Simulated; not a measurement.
# TlGeH: a trial structure relaxed, part 3 of 4

Where does this trial cell of TlGeH go when cell and atoms are let free?

DFT PBE, scalar-relativistic, plane waves, PAW.

### 4 Another rough relaxation

The end of the coarse run is made exact in the group found at a tolerance of 0.06 Å and reduced to its primitive cell.

The input, input.yaml:

```yaml
crystal:
  lattice:
    - [8.2458757433, 0.0, 0.0]
    - [-4.1229378716, 7.1411378701, 0.0]
    - [0.0, 0.0, 3.0964400327]
  atoms:
    - { symbol: Tl, position: [0.452239074, 0.452239074, 0.5] }
    - { symbol: Tl, position: [0.547760926, 0.0, 0.5] }
    - { symbol: Tl, position: [0.0, 0.547760926, 0.5] }
    - { symbol: Ge, position: [0.8159008054, 0.8159008054, 0.0] }
    - { symbol: Ge, position: [0.1840991946, 0.0, 0.0] }
    - { symbol: Ge, position: [0.0, 0.1840991946, 0.0] }
    - { symbol: H, position: [0.6666666667, 0.3333333333, 0.0] }
    - { symbol: H, position: [0.3333333333, 0.6666666667, 0.0] }
    - { symbol: H, position: [0.0, 0.0, 0.5] }
basis:
  ecutwfc: 420
kpoints:
  mp_grid: { grid: [3, 3, 6] }
hamiltonian:
  xc: pbe
scf:
  occupations: { method: gaussian, width: 0.1 }
  lower_state_search: "off"
output:
  forces: true
  stress: true
  eigenvalues: true
relax:
  adjacent_minimum: "off"
  f_tol: 0.04
  max_steps: 70
  cell: { stress_tol: 0.4 }
```

Command:

```bash
dft run input.yaml --threads 1 --pin off --max-ram 2560MiB --backend cpu --events-out ev --progress --plain --runs-dir out
```

What it wrote:

```text
Warning: RAYON_NUM_THREADS=1 ignored (pool sized by the plan → 1); use --threads N
[... 10 set-up lines as earlier in the session ...]
Crystal: 9 atoms, lattice volume = 182.334 Å³
Basis set: ecut = 420 eV, 3581 PW (Γ), exchange–correlation on 120×120×48 points (8 copies of the dense FFT grid, shifted against one another)
Bands: 51, of which v1, the nominal top of the filled ones, is band 42 counted from 1 (41 counted from 0)
[... 1 set-up line as earlier in the session ...]
Space group: P-62m (ITA 189), of the structure as read, at distance tolerance 5.7e-5 Å
k-points: 12 of 54 (time reversal used)
[... 10 set-up lines as earlier in the session ...]
SCF iter   1: F=—  HF=-47260.166457 eV  |F-HF|=—  |Δ(HF+E_count)|=         —  Δρ=2.85e-3  dr2=3.65e-2  ethr=1.77e-3  ⟨swp⟩=6.3  Hψ=2270  notcnv=0
preconditioner: auto → Resta (q_TF=auto, 2.398 Å⁻¹)  ε∞=3.3  [insulator: Δε(μ)=0.196 eV  Ē_g=16.721 eV  σ=0.100 eV  W_gap=0.67  n_scr=44 (ndim 8)  ℏωp=25.2 eV  f_vac=0.000  D(μ)=3.61/eV (n_scr^D=18)  ε∞_Penn≈3.3]
SCF iter   2: F=—  HF=-47260.156792 eV  |F-HF|=—  |Δ(HF+E_count)|=   9.66e-3  Δρ=1.39e-3  dr2=5.26e-3  ethr=4.35e-5  ⟨swp⟩=1.6  Hψ=717  notcnv=0
SCF iter   3: F=—  HF=-47260.156035 eV  |F-HF|=—  |Δ(HF+E_count)|=   7.57e-4  Δρ=3.39e-4  dr2=2.19e-4  ethr=6.27e-6  ⟨swp⟩=2.0  Hψ=769  notcnv=0
SCF iter   4: F=—  HF=-47260.156063 eV  |F-HF|=—  |Δ(HF+E_count)|=   2.76e-5  Δρ=1.17e-4  dr2=1.94e-5  ethr=2.61e-7  ⟨swp⟩=2.0  Hψ=1091  notcnv=0
SCF iter   5: F=—  HF=-47260.156113 eV  |F-HF|=—  |Δ(HF+E_count)|=   4.99e-5  Δρ=3.85e-5  dr2=3.00e-6  ethr=2.31e-8  ⟨swp⟩=2.0  Hψ=1095  notcnv=0
SCF iter   6: F=—  HF=-47260.156114 eV  |F-HF|=—  |Δ(HF+E_count)|=   1.38e-6  Δρ=9.57e-6  dr2=2.18e-7  ethr=3.58e-9  ⟨swp⟩=2.2  Hψ=807  notcnv=0
SCF iter   7: F=-47260.156114 eV  HF=-47260.156114 eV  |F-HF|=4.50e-9  |Δ(HF+E_count)|=   8.02e-8  Δρ=2.17e-6  dr2=8.93e-9  ethr=1.19e-10  ⟨swp⟩=8.4  Hψ=2337  notcnv=0
SCF 1 converged in 7 iterations: F = -47260.156114 eV  dr2 = 8.93e-9
relax step   1: F+E_penalty+E_count = -47260.15611405 eV  Δ(F+E_penalty+E_count) = +0.000e0 eV  max|allowed force component| = 1.224e-1 eV/Å  Δτ_max = 0.0000 Å  P = +0.081 GPa  Ω = 182.334 Å³  (7 SCF iters, dr2 threshold 1.00e-7 eV, accepted)
Crystal: 9 atoms, lattice volume = 181.839 Å³
Basis set: ecut = 420 eV, 3605 PW (Γ), exchange–correlation on 120×120×48 points (8 copies of the dense FFT grid, shifted against one another)
[... 2 set-up lines as earlier in the session ...]
iter 1 solved again at ethr=2.35e-5 eV; its pass at ethr=3.10e-3 eV (dr2=1.98e-2 eV) is discarded
SCF iter   1: F=—  HF=-47260.355422 eV  |F-HF|=—  |Δ(HF+E_count)|=         —  Δρ=2.73e-3  dr2=2.04e-2  ethr=2.35e-5  ⟨swp⟩=2.1  Hψ=3111  notcnv=0
preconditioner: auto → Kerker (q_TF=auto, 2.399 Å⁻¹)  [metal: Δε(μ)=0.038 eV  Ē_g=16.684 eV  σ=0.100 eV  W_gap=0.20  n_scr=44 (ndim 8)  ℏωp=25.2 eV  f_vac=0.000  D(μ)=6.71/eV (n_scr^D=56)]
SCF iter   2: F=—  HF=-47260.352286 eV  |F-HF|=—  |Δ(HF+E_count)|=   3.14e-3  Δρ=1.71e-3  dr2=8.64e-3  ethr=2.35e-5  ⟨swp⟩=1.0  Hψ=612  notcnv=0
SCF iter   3: F=—  HF=-47260.350294 eV  |F-HF|=—  |Δ(HF+E_count)|=   1.99e-3  Δρ=3.18e-4  dr2=2.40e-4  ethr=1.03e-5  ⟨swp⟩=2.0  Hψ=733  notcnv=0
SCF iter   4: F=—  HF=-47260.350438 eV  |F-HF|=—  |Δ(HF+E_count)|=   1.44e-4  Δρ=1.07e-4  dr2=2.47e-5  ethr=2.85e-7  ⟨swp⟩=2.4  Hψ=1117  notcnv=0
SCF iter   5: F=—  HF=-47260.350442 eV  |F-HF|=—  |Δ(HF+E_count)|=   3.94e-6  Δρ=4.59e-5  dr2=3.91e-6  ethr=2.94e-8  ⟨swp⟩=2.0  Hψ=1116  notcnv=0
SCF iter   6: F=-47260.350441 eV  HF=-47260.350441 eV  |F-HF|=2.04e-7  |Δ(HF+E_count)|=   1.29e-6  Δρ=1.68e-5  dr2=6.84e-7  ethr=1.07e-9  ⟨swp⟩=6.9  Hψ=2654  notcnv=0
SCF 2 converged in 6 iterations: F = -47260.350441 eV  dr2 = 6.84e-7
relax step   2: F+E_penalty+E_count = -47260.35044091 eV  Δ(F+E_penalty+E_count) = -1.943e-1 eV  max|allowed force component| = 3.757e-1 eV/Å  Δτ_max = 0.0159 Å  P = -0.299 GPa  Ω = 181.839 Å³  energy of the carried Pulay correction = +1.768e-4 eV  (6 SCF iters, dr2 threshold 9.00e-7 eV, accepted)
Crystal: 9 atoms, lattice volume = 173.911 Å³
Basis set: ecut = 420 eV, 3377 PW (Γ), exchange–correlation on 120×120×48 points (8 copies of the dense FFT grid, shifted against one another)
iter 1 solved again at ethr=8.17e-5 eV; its pass at ethr=3.10e-3 eV (dr2=6.86e-2 eV) is discarded
SCF iter   1: F=—  HF=-47260.473538 eV  |F-HF|=—  |Δ(HF+E_count)|=         —  Δρ=4.41e-3  dr2=6.90e-2  ethr=8.17e-5  ⟨swp⟩=1.2  Hψ=2709  notcnv=0
preconditioner: auto → Resta (q_TF=auto, 2.417 Å⁻¹)  ε∞=3.4  [insulator: Δε(μ)=0.160 eV  Ē_g=16.702 eV  σ=0.100 eV  W_gap=0.70  n_scr=32 (ndim 8)  ℏωp=25.8 eV  f_vac=0.000  D(μ)=2.47/eV (n_scr^D=6)  ε∞_Penn≈3.4]
SCF iter   2: F=—  HF=-47260.461740 eV  |F-HF|=—  |Δ(HF+E_count)|=   1.18e-2  Δρ=1.68e-3  dr2=5.37e-3  ethr=8.17e-5  ⟨swp⟩=2.0  Hψ=665  notcnv=0
preconditioner: auto → Kerker (q_TF=auto, 2.417 Å⁻¹)  [metal: Δε(μ)=0.086 eV  Ē_g=16.748 eV  σ=0.100 eV  W_gap=0.41  n_scr=32 (ndim 8)  ℏωp=25.8 eV  f_vac=0.000  D(μ)=3.34/eV (n_scr^D=18)]
SCF iter   3: F=—  HF=-47260.460827 eV  |F-HF|=—  |Δ(HF+E_count)|=   9.13e-4  Δρ=9.99e-4  dr2=1.60e-3  ethr=6.40e-6  ⟨swp⟩=2.0  Hψ=789  notcnv=0
SCF iter   4: F=—  HF=-47260.460662 eV  |F-HF|=—  |Δ(HF+E_count)|=   1.65e-4  Δρ=2.91e-4  dr2=2.25e-4  ethr=1.90e-6  ⟨swp⟩=2.1  Hψ=1106  notcnv=0
SCF iter   5: F=—  HF=-47260.460687 eV  |F-HF|=—  |Δ(HF+E_count)|=   2.43e-5  Δρ=1.30e-4  dr2=4.81e-5  ethr=2.68e-7  ⟨swp⟩=2.0  Hψ=809  notcnv=0
SCF iter   6: F=—  HF=-47260.460683 eV  |F-HF|=—  |Δ(HF+E_count)|=   3.84e-6  Δρ=3.17e-5  dr2=2.09e-6  ethr=5.73e-8  ⟨swp⟩=2.4  Hψ=929  notcnv=0
SCF iter   7: F=-47260.460682 eV  HF=-47260.460683 eV  |F-HF|=3.12e-7  |Δ(HF+E_count)|=   7.45e-8  Δρ=1.03e-5  dr2=4.62e-7  ethr=1.07e-9  ⟨swp⟩=5.3  Hψ=2550  notcnv=0
SCF 3 converged in 7 iterations: F = -47260.460682 eV  dr2 = 4.62e-7
relax step   3: F+E_penalty+E_count = -47260.46068250 eV  Δ(F+E_penalty+E_count) = -1.102e-1 eV  max|allowed force component| = 4.723e-1 eV/Å  Δτ_max = 0.0537 Å  P = +0.184 GPa  Ω = 173.911 Å³  energy of the carried Pulay correction = +3.074e-3 eV  (7 SCF iters, dr2 threshold 9.00e-7 eV, accepted)
Crystal: 9 atoms, lattice volume = 161.709 Å³
Basis set: ecut = 420 eV, 3179 PW (Γ), exchange–correlation on 120×120×48 points (8 copies of the dense FFT grid, shifted against one another)
iter 1 solved again at ethr=1.33e-4 eV; its pass at ethr=3.10e-3 eV (dr2=1.12e-1 eV) is discarded
SCF iter   1: F=—  HF=-47260.510527 eV  |F-HF|=—  |Δ(HF+E_count)|=         —  Δρ=7.49e-3  dr2=1.11e-1  ethr=1.33e-4  ⟨swp⟩=1.2  Hψ=3087  notcnv=0
preconditioner: auto → Resta (q_TF=auto, 2.446 Å⁻¹)  ε∞=3.5  [insulator: Δε(μ)=0.135 eV  Ē_g=16.800 eV  σ=0.100 eV  W_gap=0.53  n_scr=32 (ndim 8)  ℏωp=26.8 eV  f_vac=0.000  D(μ)=1.15/eV (n_scr^D=6)  ε∞_Penn≈3.5]
SCF iter   2: F=—  HF=-47260.479576 eV  |F-HF|=—  |Δ(HF+E_count)|=   3.10e-2  Δρ=3.02e-3  dr2=1.40e-2  ethr=1.32e-4  ⟨swp⟩=2.8  Hψ=1105  notcnv=0
SCF iter   3: F=—  HF=-47260.475777 eV  |F-HF|=—  |Δ(HF+E_count)|=   3.80e-3  Δρ=8.74e-4  dr2=1.23e-3  ethr=1.67e-5  ⟨swp⟩=2.0  Hψ=1122  notcnv=0
SCF iter   4: F=—  HF=-47260.475693 eV  |F-HF|=—  |Δ(HF+E_count)|=   8.41e-5  Δρ=3.13e-4  dr2=1.52e-4  ethr=1.46e-6  ⟨swp⟩=2.0  Hψ=1111  notcnv=0
SCF iter   5: F=—  HF=-47260.475853 eV  |F-HF|=—  |Δ(HF+E_count)|=   1.60e-4  Δρ=7.27e-5  dr2=8.64e-6  ethr=1.81e-7  ⟨swp⟩=2.0  Hψ=982  notcnv=0
SCF iter   6: F=-47260.475856 eV  HF=-47260.475856 eV  |F-HF|=4.71e-9  |Δ(HF+E_count)|=   2.51e-6  Δρ=1.85e-5  dr2=5.62e-7  ethr=1.07e-9  ⟨swp⟩=6.3  Hψ=2644  notcnv=0
SCF 4 converged in 6 iterations: F = -47260.475856 eV  dr2 = 5.62e-7
relax step   4: F+E_penalty+E_count = -47260.47585575 eV  Δ(F+E_penalty+E_count) = -1.517e-2 eV  max|allowed force component| = 1.562e-1 eV/Å  Δτ_max = 0.1253 Å  P = +1.733 GPa  Ω = 161.709 Å³  energy of the carried Pulay correction = +7.796e-3 eV  (6 SCF iters, dr2 threshold 9.00e-7 eV, accepted)
Crystal: 9 atoms, lattice volume = 169.902 Å³
Basis set: ecut = 420 eV, 3293 PW (Γ), exchange–correlation on 120×120×48 points (8 copies of the dense FFT grid, shifted against one another)
iter 1 solved again at ethr=2.48e-5 eV; its pass at ethr=3.10e-3 eV (dr2=2.08e-2 eV) is discarded
SCF iter   1: F=—  HF=-47260.539447 eV  |F-HF|=—  |Δ(HF+E_count)|=         —  Δρ=3.28e-3  dr2=2.22e-2  ethr=2.48e-5  ⟨swp⟩=2.7  Hψ=3351  notcnv=0
preconditioner: auto → Resta (q_TF=auto, 2.426 Å⁻¹)  ε∞=3.4  [insulator: Δε(μ)=0.179 eV  Ē_g=16.824 eV  σ=0.100 eV  W_gap=0.69  n_scr=32 (ndim 8)  ℏωp=26.1 eV  f_vac=0.000  D(μ)=1.41/eV (n_scr^D=6)  ε∞_Penn≈3.4]
SCF iter   2: F=—  HF=-47260.534111 eV  |F-HF|=—  |Δ(HF+E_count)|=   5.34e-3  Δρ=1.30e-3  dr2=2.38e-3  ethr=2.48e-5  ⟨swp⟩=2.7  Hψ=978  notcnv=0
SCF iter   3: F=—  HF=-47260.533691 eV  |F-HF|=—  |Δ(HF+E_count)|=   4.20e-4  Δρ=4.66e-4  dr2=3.90e-4  ethr=2.84e-6  ⟨swp⟩=2.0  Hψ=1098  notcnv=0
SCF iter   4: F=—  HF=-47260.533799 eV  |F-HF|=—  |Δ(HF+E_count)|=   1.08e-4  Δρ=1.52e-4  dr2=3.97e-5  ethr=4.64e-7  ⟨swp⟩=2.0  Hψ=1112  notcnv=0
SCF iter   5: F=—  HF=-47260.533804 eV  |F-HF|=—  |Δ(HF+E_count)|=   4.89e-6  Δρ=3.46e-5  dr2=2.44e-6  ethr=4.73e-8  ⟨swp⟩=2.0  Hψ=1072  notcnv=0
SCF iter   6: F=-47260.533804 eV  HF=-47260.533804 eV  |F-HF|=2.33e-8  |Δ(HF+E_count)|=   3.86e-7  Δρ=1.33e-5  dr2=2.73e-7  ethr=1.07e-9  ⟨swp⟩=5.6  Hψ=2574  notcnv=0
SCF 5 converged in 6 iterations: F = -47260.533804 eV  dr2 = 2.73e-7
relax step   5: F+E_penalty+E_count = -47260.53380416 eV  Δ(F+E_penalty+E_count) = -5.795e-2 eV  max|allowed force component| = 6.414e-2 eV/Å  Δτ_max = 0.0525 Å  P = -0.106 GPa  Ω = 169.902 Å³  energy of the carried Pulay correction = +4.589e-3 eV  (6 SCF iters, dr2 threshold 9.00e-7 eV, accepted)
Crystal: 9 atoms, lattice volume = 169.650 Å³
iter 1 solved again at ethr=6.58e-7 eV; its pass at ethr=3.10e-3 eV (dr2=5.53e-4 eV) is discarded
SCF iter   1: F=—  HF=-47260.536670 eV  |F-HF|=—  |Δ(HF+E_count)|=         —  Δρ=5.36e-4  dr2=5.41e-4  ethr=6.58e-7  ⟨swp⟩=2.8  Hψ=2761  notcnv=0
preconditioner: auto → Resta (q_TF=auto, 2.427 Å⁻¹)  ε∞=3.4  [insulator: Δε(μ)=0.252 eV  Ē_g=16.781 eV  σ=0.100 eV  W_gap=0.83  n_scr=32 (ndim 8)  ℏωp=26.1 eV  f_vac=0.000  D(μ)=0.94/eV (n_scr^D=6)  ε∞_Penn≈3.4]
SCF iter   2: F=—  HF=-47260.536576 eV  |F-HF|=—  |Δ(HF+E_count)|=   9.38e-5  Δρ=2.46e-4  dr2=5.66e-5  ethr=6.43e-7  ⟨swp⟩=2.7  Hψ=904  notcnv=0
SCF iter   3: F=—  HF=-47260.536710 eV  |F-HF|=—  |Δ(HF+E_count)|=   1.34e-4  Δρ=9.68e-5  dr2=1.16e-5  ethr=6.74e-8  ⟨swp⟩=2.8  Hψ=1208  notcnv=0
SCF iter   4: F=—  HF=-47260.536713 eV  |F-HF|=—  |Δ(HF+E_count)|=   2.35e-6  Δρ=2.45e-5  dr2=8.22e-7  ethr=1.38e-8  ⟨swp⟩=2.0  Hψ=1103  notcnv=0
SCF iter   5: F=-47260.536713 eV  HF=-47260.536713 eV  |F-HF|=1.83e-8  |Δ(HF+E_count)|=   3.28e-7  Δρ=6.12e-6  dr2=4.38e-8  ethr=3.06e-10  ⟨swp⟩=5.2  Hψ=2510  notcnv=0
SCF 6 converged in 5 iterations: F = -47260.536713 eV  dr2 = 4.38e-8
relax step   6: F+E_penalty+E_count = -47260.53671252 eV  Δ(F+E_penalty+E_count) = -2.908e-3 eV  max|allowed force component| = 1.724e-2 eV/Å  Δτ_max = 0.0286 Å  P = -0.080 GPa  Ω = 169.650 Å³  energy of the carried Pulay correction = +4.686e-3 eV  (5 SCF iters, dr2 threshold 2.57e-7 eV, accepted)
Basis set: ecut = 420 eV, 3293 PW (Γ), exchange–correlation on 108×108×48 points (8 copies of the dense FFT grid, shifted against one another)
Initial wavefunctions: pseudopotential atomic-orbital guess (no wavefunctions were taken with the density)
iter 1 solved again at ethr=1.68e-7 eV; its pass at ethr=3.10e-3 eV (dr2=1.41e-4 eV) is discarded
SCF iter   1: F=—  HF=-47260.524080 eV  |F-HF|=—  |Δ(HF+E_count)|=         —  Δρ=1.02e-3  dr2=4.66e-5  ethr=1.68e-7  ⟨swp⟩=2.7  Hψ=3609  notcnv=0
preconditioner: auto → Resta (q_TF=auto, 2.427 Å⁻¹)  ε∞=3.4  [insulator: Δε(μ)=0.247 eV  Ē_g=16.783 eV  σ=0.100 eV  W_gap=0.83  n_scr=32 (ndim 8)  ℏωp=26.1 eV  f_vac=0.000  D(μ)=0.96/eV (n_scr^D=6)  ε∞_Penn≈3.4]
SCF iter   2: F=—  HF=-47260.532575 eV  |F-HF|=—  |Δ(HF+E_count)|=   8.50e-3  Δρ=5.16e-4  dr2=1.26e-5  ethr=5.55e-8  ⟨swp⟩=2.0  Hψ=1114  notcnv=0
SCF iter   3: F=—  HF=-47260.535149 eV  |F-HF|=—  |Δ(HF+E_count)|=   2.57e-3  Δρ=8.02e-5  dr2=3.78e-7  ethr=1.50e-8  ⟨swp⟩=2.2  Hψ=914  notcnv=0
SCF iter   4: F=—  HF=-47260.535213 eV  |F-HF|=—  |Δ(HF+E_count)|=   6.39e-5  Δρ=5.79e-6  dr2=4.26e-8  ethr=4.50e-10  ⟨swp⟩=2.0  Hψ=1114  notcnv=0
SCF iter   5: F=-47260.535213 eV  HF=-47260.535213 eV  |F-HF|=9.20e-9  |Δ(HF+E_count)|=   4.45e-8  Δρ=1.86e-6  dr2=5.65e-9  ethr=6.86e-12  ⟨swp⟩=4.4  Hψ=2279  notcnv=0
SCF 7 converged in 5 iterations: F = -47260.535213 eV  dr2 = 5.65e-9
relax step   7: F+E_penalty+E_count = -47260.53521329 eV  Δ(F+E_penalty+E_count) = +1.499e-3 eV  max|allowed force component| = 1.726e-2 eV/Å  Δτ_max = 0.0000 Å  P = -0.076 GPa  Ω = 169.650 Å³  stress off target by 1.38e-1 GPa  SCF on the basis re-selected at this cell (its energy is not comparable with the rows above)  (5 SCF iters)
basis re-selected at this cell: Δ(F+E_penalty+E_count) = +1.499e-3 eV, ΔP = +0.004 GPa vs the last step (what re-selecting the basis moved, of the pressure what is left beyond the Pulay correction that the steps carried, after the strain that the cell walked since its last selection, with what the two solves' SCF thresholds leave and, on support functions, any second-order correction that the steps lacked; it is no measure of the basis error at this ecutwfc). The dense FFT grid was sized anew with the basis: this SCF ran on 54×54×24 points, the steps before it on 60×60×24, so part of this shift can come from that change (see relax.cell in the input reference). This SCF's stress stands 1.38e-1 GPa from its target on what of the cell is left free (relax.cell.stress_tol is 4.00e-1 GPa) and its largest allowed force component is 1.73e-2 eV/Å (relax.f_tol is 4.00e-2 eV/Å): within both
SCF converged after 5 iterations
Free energy (F): -47260.535213 eV
Harris-Foulkes:  -47260.535213 eV  (|F-HF|=9.20e-9)
Internal energy: -47260.530423 eV  (E = F + TS)
E sigma→0 (E₀):  -47260.532818 eV
Entropy (-TS):   -0.004790 eV (-0.532 meV/atom)
Fermi energy:    8.403284 eV
--- Per-component energies (eV) ---
  E_band       = -473.134466
  E_kinetic    = 1364.215836
  E_local      = -10401.044107  (includes V_loc(G=0)·N_el)
  E_nonlocal   = 2199.897874
  E_hartree    = 4373.984036
  E_xc         = -942.676400
  E_vxc        = -650.155553  (∫ρ·V_xc dr)
  E_paw        = -36539.875214  (= ΣΔE_a)
  E_vpaw       = -1734.016923  (= ΣTr[D̂ρ^β])
  E_aug_tail   = -0.001395  (compensation charges beyond the density's cutoff)
  E_ewald      = -7315.031053
  E_smearing   = -0.004790  (= −TS)
  E_closure    = -0.000000  (closes the sum)
  Σ components = -47260.535213   (vs F -47260.535213, Δ=0.00e0)
--- Forces (eV/Å), atoms counted from 1 ---
  atom   1  Tl    -0.00530037    -0.00918051    -0.00000000
  atom   2  Tl     0.01060074    -0.00000000    -0.00000000
  atom   3  Tl    -0.00530037     0.00918051     0.00000000
  atom   4  Ge     0.00862776     0.01494371     0.00000000
  atom   5  Ge    -0.01725551     0.00000000    -0.00000000
  atom   6  Ge     0.00862776    -0.01494371     0.00000000
  atom   7  H      0.00000000    -0.00000000    -0.00000000
  atom   8  H     -0.00000000    -0.00000000     0.00000000
  atom   9  H     -0.00000000     0.00000000    -0.00000000
  max |Σ_I F_I| component: 5.80e-17 eV/Å
--- Stress (GPa, compression-positive) ---
       -0.138216      -0.000000       0.000000
        0.000000      -0.138216       0.000000
        0.000000       0.000000       0.047421
  P = ⅓ Tr σ = -0.0763 GPa (-0.763 kbar)
--- Band table (eV; the first three rows and the last of 12) ---
  k-point 0: bands = ["-16.3110", "-16.2791", "-16.2791", "-16.2599", "-16.2452", "-16.2349", "-16.2349", "-16.2152", "-16.2152", "-16.2075", "-16.2030", "-16.2030", "-16.1749", "-16.1749", "-16.1355", "-3.5043", "-3.0257", "-2.9822", "-2.9822", "-2.7405", "-2.7405", "-2.6458", "-2.6458", "-2.5731", "-2.5731", "-2.5476", "-2.5475", "-2.5421", "-2.5283", "-2.4684", "-2.4684", "0.4007", "0.4007", "0.6016", "1.9076", "1.9076", "4.1951", "6.6358", "8.4734", "8.4734", "8.8900", "9.4828", "9.4828", "9.9203", "10.1262", "11.2033", "12.3799", "12.8276", "12.8276", "12.9407", "12.9407"]
  k-point 1: bands = ["-16.3069", "-16.2766", "-16.2766", "-16.2643", "-16.2413", "-16.2377", "-16.2377", "-16.2105", "-16.2105", "-16.2095", "-16.2050", "-16.2050", "-16.1739", "-16.1739", "-16.1354", "-3.2400", "-2.8808", "-2.8383", "-2.8383", "-2.7195", "-2.7195", "-2.6763", "-2.6763", "-2.6232", "-2.6232", "-2.6192", "-2.6119", "-2.5392", "-2.5262", "-2.5262", "-2.4550", "0.7624", "0.7624", "0.9636", "2.2588", "2.2588", "4.6336", "5.8237", "7.8091", "8.5607", "8.5607", "8.7158", "9.5272", "9.5272", "10.8283", "10.8283", "11.3277", "11.5708", "12.1146", "13.0088", "13.0088"]
  k-point 2: bands = ["-16.2998", "-16.2725", "-16.2725", "-16.2725", "-16.2433", "-16.2433", "-16.2328", "-16.2136", "-16.2091", "-16.2091", "-16.2010", "-16.2010", "-16.1712", "-16.1712", "-16.1351", "-2.8616", "-2.8616", "-2.8194", "-2.7859", "-2.7331", "-2.7075", "-2.7075", "-2.6398", "-2.6398", "-2.6341", "-2.6186", "-2.6186", "-2.5254", "-2.4798", "-2.4798", "-1.8756", "1.6894", "1.6894", "1.9866", "3.3613", "3.3613", "3.3771", "5.8245", "6.7667", "7.3737", "7.3737", "7.9683", "7.9683", "8.1432", "10.4560", "10.9601", "10.9601", "11.5116", "11.6939", "11.6939", "12.4548"]
  k-point 11: bands = ["-16.2967", "-16.2766", "-16.2708", "-16.2708", "-16.2459", "-16.2459", "-16.2281", "-16.2156", "-16.2113", "-16.2113", "-16.1966", "-16.1966", "-16.1692", "-16.1692", "-16.1348", "-3.0072", "-2.8754", "-2.8754", "-2.7749", "-2.7749", "-2.7038", "-2.6855", "-2.6855", "-2.6664", "-2.6147", "-2.5655", "-2.5655", "-2.4156", "-2.4156", "-2.3534", "-0.8225", "1.9031", "1.9501", "1.9501", "3.3799", "3.3799", "4.9386", "5.8884", "5.8884", "6.4751", "7.6149", "7.6149", "8.4714", "8.4714", "9.3701", "9.6200", "10.3912", "10.3912", "10.8476", "10.8476", "11.4452"]
--- Relaxed structure (6 steps of the walk, 6 accepted, 1 SCFs on fresh bases) ---
  F+E_penalty+E_count = -47260.53521329 eV   max|allowed force component| = 1.726e-2 eV/Å   (the final SCF, on the basis selected at the relaxed cell)
  cell:  # Å, volume = 169.6495 Å³
    - [7.634331169775946, -2.6726523848886152e-11, -1.724907724785447e-18]
    - [-3.8171655848648265, 6.611524733942702, 8.6245386238749465e-19]
    - [-6.477266330500722e-19, 3.5932172621648778e-34, 3.3610886688784496]
  atoms:
    - { symbol: Tl, position: [0.4454078949704877, 0.44540789497048766, 0.5000000000000001] }
    - { symbol: Tl, position: [0.5545921050295124, 2.616783218250318e-19, 0.5000000000000001] }
    - { symbol: Tl, position: [-1.1097988049923905e-16, 0.5545921050295124, 0.5000000000000001] }
    - { symbol: Ge, position: [0.797111107373407, 0.7971111073734068, 4.629380700538836e-19] }
    - { symbol: Ge, position: [0.2028888926265932, 4.015991112033105e-19, -9.25876140102155e-19] }
    - { symbol: Ge, position: [4.3694560234682444e-38, 0.20288889262659318, 4.629380700482691e-19] }
    - { symbol: H, position: [0.6666666666666669, 0.3333333333333333, 6.7407548053553255e-34] }
    - { symbol: H, position: [0.33333333333333337, 0.6666666666666667, 1.710581974617688e-34] }
    - { symbol: H, position: [6.967612391425989e-19, 2.0243313084508168e-20, 0.5000000000000001] }
```

Wall time 73 s (1 thread of Intel Xeon at 2.70GHz, shared host); peak memory 0.48 GiB.

Step by step:

```
step  E - E(step 1) (eV/cell)  largest force component (eV/Å)  pressure (GPa)  volume (Å³)
   1                   0.0000                          0.1224            0.08       182.33
   2                  -0.1943                          0.3757           -0.30       181.84
   3                  -0.3046                          0.4723            0.18       173.91
   4                  -0.3197                          0.1562            1.73       161.71
   5                  -0.3777                          0.0641           -0.11       169.90
   6                  -0.3806                          0.0172           -0.08       169.65
   7                  -0.3791                          0.0173           -0.08       169.65
```

Step 1 is the start. Step 7 repeats the geometry before it on a plane-wave basis chosen anew for that cell, so its energy need not be comparable with the rows above.

|  | before | after | change |
| --- | --- | --- | --- |
| a (Å) | 8.246 | 7.634 | -7.4 % |
| b (Å) | 8.246 | 7.634 | -7.4 % |
| c (Å) | 3.096 | 3.361 | +8.5 % |
| volume (Å³/atom) | 20.26 | 18.85 | -7.0 % |
| shortest distance (Å) | 2.168 | 2.285 | +5.4 % |
| space group (0.01 Å) | P-62m | P-62m | same |

Forces and stress were held to the start's 12 operations: a distortion of lower symmetry was not tested.

(Continued in part 4 of 4.)
